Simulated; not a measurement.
# BiMe2Cl (C₂H₆BiCl): a spread of methods and bases

Aim: run BiMe2Cl (C₂H₆BiCl) under a spread of inputs, and see what each costs and gives.

The runs use an electronic-structure code, Gaussian basis; the settings change from run to run.

### 1 The molecule

The geometry comes from an earlier relaxation with B3LYP-D4/def2-SVP; it is a stationary point, not always the lowest conformer. Bi takes a core potential in def2 sets; no spin-orbit term is included.

10 atoms, charge 0, spin multiplicity 1.

Atoms are counted from 1 here; the program's logs count them from 0.

Bond lengths: Bi1–C2 2.290 Å, Bi1–C6 2.290 Å, Bi1–Cl10 2.513 Å, C2–H3 1.101 Å, C2–H4 1.098 Å, C2–H5 1.099 Å, C6–H7 1.099 Å, C6–H8 1.098 Å, C6–H9 1.101 Å. Angles: C2–Bi1–C6 92.0°, C2–Bi1–Cl10 93.9°, C6–Bi1–Cl10 93.7°, Bi1–C2–H3 109.1°, Bi1–C2–H4 107.4°, Bi1–C2–H5 109.7°, H3–C2–H4 110.4°, H3–C2–H5 110.1°, H4–C2–H5 110.1°, Bi1–C6–H7 109.3°, Bi1–C6–H8 107.8°, Bi1–C6–H9 109.2°, H7–C6–H8 110.0°, H7–C6–H9 110.0°, H8–C6–H9 110.4°.

### 2 B3LYP5/def2-mTZVPP

This run has charge -1, multiplicity 2, finite nuclei.

File in.yaml:

```yaml
crystal:
  periodic: [false, false, false]
  atoms:
    - {symbol: Bi, position_ang: [-0.340529, -0.591132, 1.245287]}
    - {symbol: C, position_ang: [1.587335, -0.548461, 0.010132]}
    - {symbol: H, position_ang: [2.072699, 0.432026, 0.132276]}
    - {symbol: H, position_ang: [1.307706, -0.708714, -1.039860]}
    - {symbol: H, position_ang: [2.261409, -1.348023, 0.347505]}
    - {symbol: C, position_ang: [-1.267626, 1.097883, 0.008249]}
    - {symbol: H, position_ang: [-2.330642, 1.197824, 0.268077]}
    - {symbol: H, position_ang: [-1.162518, 0.833693, -1.052754]}
    - {symbol: H, position_ang: [-0.736453, 2.038075, 0.223367]}
    - {symbol: Cl, position_ang: [-1.391381, -2.403170, -0.142289]}
basis:
  gaussian: {orbitals: def2-mTZVPP, nuclear_model: gaussian}
total_charge: -1
magnetization: {spin_polarized: true, initial_magnetization: 1}
hamiltonian: {xc: {name: B3LYP5}}
scf: {omitted_lower_state_checks: [starts]}
```

Started as:

```sh
> dft run in.yaml --threads 4 --pin off --events-out ev --progress --plain --max-ram 3916MiB
```

The log of the run:

```text
Functional definition: B3LYP5
  name "B3LYP5"
  cite "Stephens, Devlin, Chabalowski & Frisch, J. Phys. Chem. 98, 11623 (1994) doi:10.1021/j100096a001"
  cite "Becke, Phys. Rev. A 38, 3098 (1988) doi:10.1103/PhysRevA.38.3098"
  cite "Lee, Yang & Parr, Phys. Rev. B 37, 785 (1988) doi:10.1103/PhysRevB.37.785"
  cite "Vosko, Wilk & Nusair, Can. J. Phys. 58, 1200 (1980) doi:10.1139/p80-159"
  parameter a0 = 0.2
  parameter ax = 0.72
  parameter ac = 0.81
  exchange = (1 - a0 - ax)*slater_x + ax*b88_x + a0*exact_x
  correlation = (1 - ac)*vwn5_c + ac*lyp_c
these checks for a lower state are left out or cut short: starts
1304 factors; integrals over basis functions are off by at most 1.4e-3 eV
mean field evaluation 1: about -20527.4963 eV, gradient 3.6e1 eV
mean field evaluation 2: about -20518.2254 eV, gradient 5.2e1 eV
mean field evaluation 4: about -20533.5795 eV, gradient 1.7e0 eV
mean field evaluation 8: about -20533.7186 eV, gradient 1.2e-1 eV
mean field evaluation 16: about -20533.7187 eV, gradient 3.7e-4 eV
mean field -20533.71871182 eV, -754.6002444049 hartree, gradient 4.1e-5 eV, S^2 0.751882; 0 other end points of the search recorded, 0 dependent functions left out
reference -20533.71897568 eV, -754.6002541016 hartree; 30, 29 occupied and 101, 102 virtual orbitals, 1304 factors
Total energy: -20533.71897568 eV, -754.6002541016 hartree
Checks for a lower state left out: starts
```

Wall time 4.2 s (4 threads of Arm Neoverse V1, shared host).

⟨S²⟩ 0.752.

### 3 PBE/def2-TZVP

Set apart from the defaults: atoms shaken by 0.15 Å, D4 dispersion, relativity set to scalar, the search for lower states set to off.

File in.yaml:

```yaml
crystal:
  periodic: [false, false, false]
  atoms:
    - {symbol: Bi, position_ang: [-0.185779, -0.823717, 1.439183]}
    - {symbol: C, position_ang: [1.470041, -0.691767, -0.073725]}
    - {symbol: H, position_ang: [2.142030, 0.373229, 0.239988]}
    - {symbol: H, position_ang: [1.467452, -0.510212, -0.917294]}
    - {symbol: H, position_ang: [2.281028, -1.313008, 0.247357]}
    - {symbol: C, position_ang: [-1.225890, 0.924321, -0.268869]}
    - {symbol: H, position_ang: [-2.445537, 1.227087, 0.322264]}
    - {symbol: H, position_ang: [-1.018591, 0.738799, -1.004529]}
    - {symbol: H, position_ang: [-0.804913, 1.846316, 0.246252]}
    - {symbol: Cl, position_ang: [-1.224049, -2.302761, -0.125758]}
basis:
  gaussian: {orbitals: def2-TZVP}
hamiltonian: {xc: {name: PBE}, dispersion: d4, pseudopotentials: {relativity: scalar}}
scf: {lower_state_search: off}
output: {forces: true}
```

Launched as before.

The log of the run:

```text
Functional definition: PBE
  name "PBE"
  cite "Perdew, Burke & Ernzerhof, Phys. Rev. Lett. 77, 3865 (1996) doi:10.1103/PhysRevLett.77.3865"
  parent pbe
  parameter kappa = 0.804
  parameter beta = 0.06672455060314922
  exchange = pbe_x(kappa = kappa, mu = beta*pi^2/3)
  correlation = pbe_c(beta = beta)
these checks for a lower state are left out or cut short: stability, starts, cluster_reference, orbital_swaps, neighbouring_geometries, increment
1240 factors; their error is unknown
mean field evaluation 1: about -20526.0026 eV, gradient 1.1e2 eV
mean field evaluation 2: about -20353.8879 eV, gradient 2.0e2 eV
mean field evaluation 4: about -20554.6913 eV, gradient 3.6e1 eV
mean field evaluation 8: about -20557.5710 eV, gradient 8.0e-1 eV
mean field evaluation 16: about -20557.5483 eV, gradient 3.6e-3 eV
mean field -20557.54831598 eV, -755.4759662057 hartree, gradient 1.6e-6 eV, S^2 0.000000; 0 other end points of the search recorded, 0 dependent functions left out
the calculation of the forces begins
reference -20557.54836071 eV, -755.4759678492 hartree; 29, 29 occupied and 156, 156 virtual orbitals, 1240 factors
Total energy: -20557.81220673 eV, -755.4856640117 hartree
Relativity: scalar
Atom 0 at    -0.185779    -0.823717     1.439183 Å, force    -0.457140     1.973884    -2.106185 eV/Å
Atom 1 at     1.470041    -0.691767    -0.073725 Å, force     3.393158     0.963219    16.570658 eV/Å
Atom 2 at     2.142030     0.373229     0.239988 Å, force    -1.864340    -2.060069    -0.246046 eV/Å
Atom 3 at     1.467452    -0.510212    -0.917294 Å, force    -1.282590     2.340157   -15.367708 eV/Å
Atom 4 at     2.281028    -1.313008     0.247357 Å, force     0.425553    -1.265166    -0.164238 eV/Å
Atom 5 at    -1.225890     0.924321    -0.268869 Å, force    -9.226083     8.644776    31.003731 eV/Å
Atom 6 at    -2.445537     1.227087     0.322264 Å, force     3.098344    -1.671951    -2.707854 eV/Å
Atom 7 at    -1.018591     0.738799    -1.004529 Å, force     6.348400    -6.631266   -25.258569 eV/Å
Atom 8 at    -0.804913     1.846316     0.246252 Å, force     0.357624    -0.855203    -1.276255 eV/Å
Atom 9 at    -1.224049    -2.302761    -0.125758 Å, force    -0.792924    -1.438381    -0.447534 eV/Å
Dipole moment:     0.349895     0.321933     0.562010 e Å
Checks for a lower state left out: stability, starts, cluster_reference, orbital_swaps, neighbouring_geometries, increment
```

It took 2 s on 4 threads of Arm Neoverse V1, shared host.

Largest force 33.483 eV/Å, dipole 3.54 D.

### 4 BLYP/def2-mTZVP

Options: atoms shaken by 0.03 Å, D4 dispersion.

File in.yaml:

```yaml
crystal:
  periodic: [false, false, false]
  atoms:
    - {symbol: Bi, position_ang: [-0.366322, -0.609908, 1.224232]}
    - {symbol: C, position_ang: [1.576906, -0.558487, 0.007600]}
    - {symbol: H, position_ang: [2.063866, 0.450039, 0.084645]}
    - {symbol: H, position_ang: [1.297605, -0.737312, -1.006737]}
    - {symbol: H, position_ang: [2.227566, -1.369198, 0.339195]}
    - {symbol: C, position_ang: [-1.247656, 1.103325, -0.009926]}
    - {symbol: H, position_ang: [-2.338184, 1.208999, 0.280407]}
    - {symbol: H, position_ang: [-1.153987, 0.815794, -1.078790]}
    - {symbol: H, position_ang: [-0.743640, 2.028487, 0.248098]}
    - {symbol: Cl, position_ang: [-1.367489, -2.390647, -0.109478]}
basis:
  gaussian: {orbitals: def2-mTZVP}
hamiltonian: {xc: {name: BLYP}, dispersion: d4}
scf: {omitted_lower_state_checks: [starts]}
output: {forces: true}
```

Launched as before.

The log of the run:

```text
Functional definition: BLYP
  name "BLYP"
  cite "Becke, Phys. Rev. A 38, 3098 (1988) doi:10.1103/PhysRevA.38.3098"
  cite "Lee, Yang & Parr, Phys. Rev. B 37, 785 (1988) doi:10.1103/PhysRevB.37.785"
  parameter beta = 0.0042
  parameter a = 0.04918
  parameter b = 0.132
  parameter c = 0.2533
  parameter d = 0.349
  exchange = b88_x(beta = beta)
  correlation = lyp_c(a = a, b = b, c = c, d = d)
these checks for a lower state are left out or cut short: starts
1193 factors; their error is unknown
mean field evaluation 1: about -20511.7262 eV, gradient 9.8e1 eV
mean field evaluation 2: about -20447.0318 eV, gradient 1.5e2 eV
mean field evaluation 4: about -20534.0778 eV, gradient 1.5e1 eV
mean field evaluation 8: about -20534.7457 eV, gradient 2.3e-1 eV
mean field evaluation 16: about -20534.6789 eV, gradient 4.0e-3 eV
mean field -20534.67889406 eV, -754.6355304515 hartree, gradient 1.8e-5 eV, S^2 0.000000; 0 other end points of the search recorded, 0 dependent functions left out
the calculation of the forces begins
reference -20534.67928581 eV, -754.6355448481 hartree; 29, 29 occupied and 85, 85 virtual orbitals, 1193 factors
Total energy: -20535.19879594 eV, -754.6546364931 hartree
Atom 0 at    -0.366322    -0.609908     1.224232 Å, force     0.529615     0.784797     1.034393 eV/Å
Atom 1 at     1.576906    -0.558487     0.007600 Å, force     0.468473     0.716664     0.600883 eV/Å
Atom 2 at     2.063866     0.450039     0.084645 Å, force    -0.244318    -0.771585     0.077831 eV/Å
Atom 3 at     1.297605    -0.737312    -1.006737 Å, force    -0.251785    -0.110452    -0.925090 eV/Å
Atom 4 at     2.227566    -1.369198     0.339195 Å, force     0.208518     0.092803     0.110010 eV/Å
Atom 5 at    -1.247656     1.103325    -0.009926 Å, force    -1.437505    -0.354216    -0.111792 eV/Å
Atom 6 at    -2.338184     1.208999     0.280407 Å, force     0.988286    -0.129658    -0.426468 eV/Å
Atom 7 at    -1.153987     0.815794    -1.078790 Å, force    -0.037131     0.374901     0.500568 eV/Å
Atom 8 at    -0.743640     2.028487     0.248098 Å, force     0.296440     0.286820    -0.147377 eV/Å
Atom 9 at    -1.367489    -2.390647    -0.109478 Å, force    -0.520593    -0.890074    -0.712958 eV/Å
Dipole moment:     0.277983     0.500743     0.369767 e Å
Checks for a lower state left out: starts
```

Run time: 1.4 s. Hardware: 4 threads of Arm Neoverse V1, shared host.

Largest force 1.485 eV/Å, dipole 3.27 D.

### 5 RPBE/def2-SVPD

This run has charge -1, multiplicity 2, coordinates scaled by 1.05, D4 dispersion.

File in.yaml:

```yaml
crystal:
  periodic: [false, false, false]
  atoms:
    - {symbol: Bi, position_ang: [-0.357556, -0.620689, 1.307551]}
    - {symbol: C, position_ang: [1.666702, -0.575884, 0.010639]}
    - {symbol: H, position_ang: [2.176334, 0.453627, 0.138890]}
    - {symbol: H, position_ang: [1.373091, -0.744149, -1.091853]}
    - {symbol: H, position_ang: [2.374479, -1.415424, 0.364881]}
    - {symbol: C, position_ang: [-1.331007, 1.152777, 0.008662]}
    - {symbol: H, position_ang: [-2.447174, 1.257715, 0.281481]}
    - {symbol: H, position_ang: [-1.220644, 0.875378, -1.105392]}
    - {symbol: H, position_ang: [-0.773275, 2.139978, 0.234536]}
    - {symbol: Cl, position_ang: [-1.460950, -2.523328, -0.149403]}
basis:
  gaussian: {orbitals: def2-SVPD}
total_charge: -1
magnetization: {spin_polarized: true, initial_magnetization: 1}
hamiltonian: {xc: {name: RPBE}, dispersion: d4}
scf: {omitted_lower_state_checks: [starts]}
output: {forces: true}
```

The command is unchanged.

The log of the run:

```text
Functional definition: RPBE
  name "RPBE"
  cite "Hammer, Hansen & Nørskov, Phys. Rev. B 59, 7413 (1999) doi:10.1103/PhysRevB.59.7413"
  cite "Perdew, Burke & Ernzerhof, Phys. Rev. Lett. 77, 3865 (1996) doi:10.1103/PhysRevLett.77.3865"
  parameter kappa = 0.804
  parameter beta = 0.06672455060314922
  exchange = rpbe_x(kappa = kappa, mu = beta*pi^2/3)
  correlation = pbe_c(beta = beta)
these checks for a lower state are left out or cut short: starts
1326 factors; their error is unknown
mean field evaluation 1: about -20524.9929 eV, gradient 3.7e1 eV
mean field evaluation 2: about -20496.6675 eV, gradient 7.1e1 eV
mean field evaluation 4: about -20532.4392 eV, gradient 3.9e0 eV
mean field evaluation 8: about -20532.4990 eV, gradient 1.6e-1 eV
mean field evaluation 16: about -20532.4991 eV, gradient 2.4e-4 eV
mean field -20532.49907256 eV, -754.5554234890 hartree, gradient 7.2e-5 eV, S^2 0.752379; 0 other end points of the search recorded, 0 dependent functions left out
the calculation of the forces begins
reference -20532.49912331 eV, -754.5554253539 hartree; 30, 29 occupied and 117, 118 virtual orbitals, 1326 factors
Total energy: -20533.32222359 eV, -754.5856737312 hartree
Atom 0 at    -0.357556    -0.620689     1.307551 Å, force     1.047497     1.783264     0.702271 eV/Å
Atom 1 at     1.666702    -0.575884     0.010639 Å, force     0.428110     0.189124    -0.349660 eV/Å
Atom 2 at     2.176334     0.453627     0.138890 Å, force    -0.531191    -1.235327    -0.200647 eV/Å
Atom 3 at     1.373091    -0.744149    -1.091853 Å, force     0.357499     0.151137     1.190924 eV/Å
Atom 4 at     2.374479    -1.415424     0.364881 Å, force    -0.776352     0.935069    -0.406545 eV/Å
Atom 5 at    -1.331007     1.152777     0.008662 Å, force    -0.065307     0.497098    -0.320581 eV/Å
Atom 6 at    -2.447174     1.257715     0.281481 Å, force     1.231430    -0.110867    -0.324899 eV/Å
Atom 7 at    -1.220644     0.875378    -1.105392 Å, force    -0.167730     0.310054     1.208440 eV/Å
Atom 8 at    -0.773275     2.139978     0.234536 Å, force    -0.710085    -1.124299    -0.324470 eV/Å
Atom 9 at    -1.460950    -2.523328    -0.149403 Å, force    -0.813870    -1.395254    -1.174832 eV/Å
Dipole moment:     0.260494     0.449998     0.441824 e Å
Checks for a lower state left out: starts
```

It took 3.2 s on 4 threads of Arm Neoverse V1, shared host.

Largest force 2.184 eV/Å, ⟨S²⟩ 0.752.

### 6 The runs in one table

| level | charge | multiplicity | geometry | functions | energy (eV) | time |
| --- | --- | --- | --- | --- | --- | --- |
| B3LYP5/def2-mTZVPP | -1 | 2 | relaxed | 131 | -20533.719 | 4.2 s |
| PBE/def2-TZVP | 0 | 1 | shaken | 185 | -20557.812 | 2 s |
| BLYP/def2-mTZVP | 0 | 1 | shaken | 114 | -20535.199 | 1.4 s |
| RPBE/def2-SVPD | -1 | 2 | scaled | 147 | -20533.322 | 3.2 s |

### 7 Outcome

| quantity | value |
| --- | --- |
| runs | 4 |
| quickest | BLYP/def2-mTZVP, 1.4 s |
| slowest | B3LYP5/def2-mTZVPP, 4.2 s |

The runs differ in state or geometry as well as level, so their energies can't be set against each other. B3LYP5/def2-mTZVPP took 3 times as long as BLYP/def2-mTZVP. The jobs differ in tasks and options as well as level.
